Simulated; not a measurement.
# B6I: a trial structure relaxed, part 2 of 2

Where does this trial cell of B6I go when cell and atoms are let free?

DFT PBE, scalar-relativistic, plane waves, PAW. Earlier steps stand in the parts before.

## Step 4: Final relaxation

The end of the coarse run is made exact in the group found at a tolerance of 0.06 Å and reduced to its primitive cell.

Contents of input.yaml:

```yaml
crystal:
  lattice:
    - [4.2794091595, 0.0, 0.0]
    - [0.0, 4.2794091595, 0.0]
    - [0.0, 0.0, 4.2794091595]
  atoms:
    - { symbol: B, position: [0.2000140081, 0.5, 0.5] }
    - { symbol: B, position: [0.5, 0.5, 0.7999859919] }
    - { symbol: B, position: [0.5, 0.5, 0.2000140081] }
    - { symbol: B, position: [0.5, 0.2000140081, 0.5] }
    - { symbol: B, position: [0.5, 0.7999859919, 0.5] }
    - { symbol: B, position: [0.7999859919, 0.5, 0.5] }
    - { symbol: I, position: [0.0, 0.0, 0.0] }
basis:
  ecutwfc: 420
kpoints:
  mp_grid: { grid: [10, 10, 10] }
hamiltonian:
  xc: pbe
scf:
  occupations: { method: gaussian, width: 0.1 }
output:
  forces: true
  stress: true
  eigenvalues: true
relax:
  adjacent_minimum: "off"
  f_tol: 0.01
  max_steps: 80
  cell: { stress_tol: 0.05 }
```

Run with:

```bash
$ dft run input.yaml --threads 1 --pin off --max-ram 2048MiB --backend cpu --events-out ev --progress --plain --runs-dir out
```

Log, cut to the lines that bear on the results:

```text
Warning: RAYON_NUM_THREADS=1 ignored (pool sized by the plan → 1); use --threads N
[...]
Pseudopotentials: kind: paw
Pseudopotential: B, paw, valence charge 3, recommended cutoff 420 eV (normal), B.paw
Pseudopotential: I, paw, valence charge 17, recommended cutoff 420 eV (normal), I.paw
Functional definition: PBE
[...]
Crystal: 7 atoms, lattice volume = 78.370 Å³
Basis set: ecut = 420 eV, 1551 PW (Γ), exchange–correlation on 60×60×60 points (8 copies of the dense FFT grid, shifted against one another)
Bands: 25, of which v1, the nominal top of the filled ones, is band 18 counted from 1 (17 counted from 0)
Symmetry: 48 space group operations
Space group: Pm-3m (ITA 221), of the structure as read, at distance tolerance 4.3e-5 Å
k-points: 56 of 1000
[...]
SCF iter   1: F=—  HF=-8444.034821 eV  |F-HF|=—  |Δ(HF+E_count)|=         —  Δρ=4.14e-3  dr2=2.37e-2  ethr=1.77e-3  ⟨swp⟩=8.2  Hψ=7898  notcnv=0  defer=31
[...]
  F+E_penalty+E_count = -8444.03107320 eV   max|allowed force component| = 4.047e-3 eV/Å   (the final SCF, on the basis selected at the relaxed cell)
  cell:  # Å, volume = 78.2170 Å³
    - [4.276618094484225, 1.705250471592865e-34, -2.407412430484045e-35]
    - [1.986115255149337e-34, 4.276618094484225, 0.0]
    - [-2.407412430484045e-35, -2.0061770254033706e-36, 4.276618094484225]
  atoms:
    - { symbol: B, position: [0.20001474383319487, 0.49999999999999994, 0.49999999999999994] }
    - { symbol: B, position: [0.49999999999999994, 0.49999999999999994, 0.7999852561668048] }
    - { symbol: B, position: [0.49999999999999994, 0.49999999999999994, 0.20001474383319487] }
    - { symbol: B, position: [0.49999999999999994, 0.20001474383319487, 0.49999999999999994] }
    - { symbol: B, position: [0.49999999999999994, 0.7999852561668048, 0.49999999999999994] }
    - { symbol: B, position: [0.7999852561668048, 0.49999999999999994, 0.49999999999999994] }
    - { symbol: I, position: [4.07174848738332e-21, 1.3572494957944443e-21, 6.416668052002059e-36] }
```

Wall time 18 s (1 thread of Intel Xeon Platinum 8488C (Sapphire Rapids), shared host); peak memory 0.47 GiB.

The steps of the relaxation:

| step | energy from step 1 (eV/cell) | largest force component (eV/Å) | pressure (GPa) | volume (Å³) |
| --- | --- | --- | --- | --- |
| 1 | 0.0000 | 0.0077 | -0.27 | 78.37 |
| 2 | -0.0002 | 0.0111 | -0.09 | 78.26 |
| 3 | -0.0003 | 0.0041 | 0.00 | 78.22 |
| 4 | -0.0002 | 0.0040 | 0.00 | 78.22 |

Step 1 is the start. Step 4 repeats the geometry before it on a plane-wave basis chosen anew for that cell, so its energy need not be comparable with the rows above.

|  | before | after | change |
| --- | --- | --- | --- |
| a (Å) | 4.279 | 4.277 | -0.1 % |
| b (Å) | 4.279 | 4.277 | -0.1 % |
| c (Å) | 4.279 | 4.277 | -0.1 % |
| volume (Å³/atom) | 11.20 | 11.17 | -0.2 % |
| shortest distance (Å) | 1.712 | 1.711 | -0.1 % |
| space group (0.01 Å) | Pm-3m | Pm-3m | same |

The run keeps the 48 symmetry operations of the start, so it could not have lowered the symmetry.

## Step 5: Results

This closing draws on all 2 parts. Changes of volume or cell count from the first structure of part 1.

| quantity | value |
| --- | --- |
| symmetry at the end (tolerance 0.05 Å) | space group Pm-3m (No. 221) |
| conventional cell | a = 4.277 Å, b = 4.277 Å, c = 4.277 Å, α = 90.00°, β = 90.00°, γ = 90.00° |
| volume | 11.17 Å³/atom |
| energy over the elements | +0.62 eV/atom |
| gap on the mesh | none (metal) |

What this shows: The space group Pm-3m (No. 221) is kept, and the volume per atom shrinks by 11.2 % from the first guess. The formation energy is positive, so the separate elements lie lower. No finished test with a distortion of lower symmetry is shown, so the end may be a saddle point. Spin-orbit coupling is left out for I. Spin polarisation is off in the runs that give these values; a magnetic solution could lie lower.
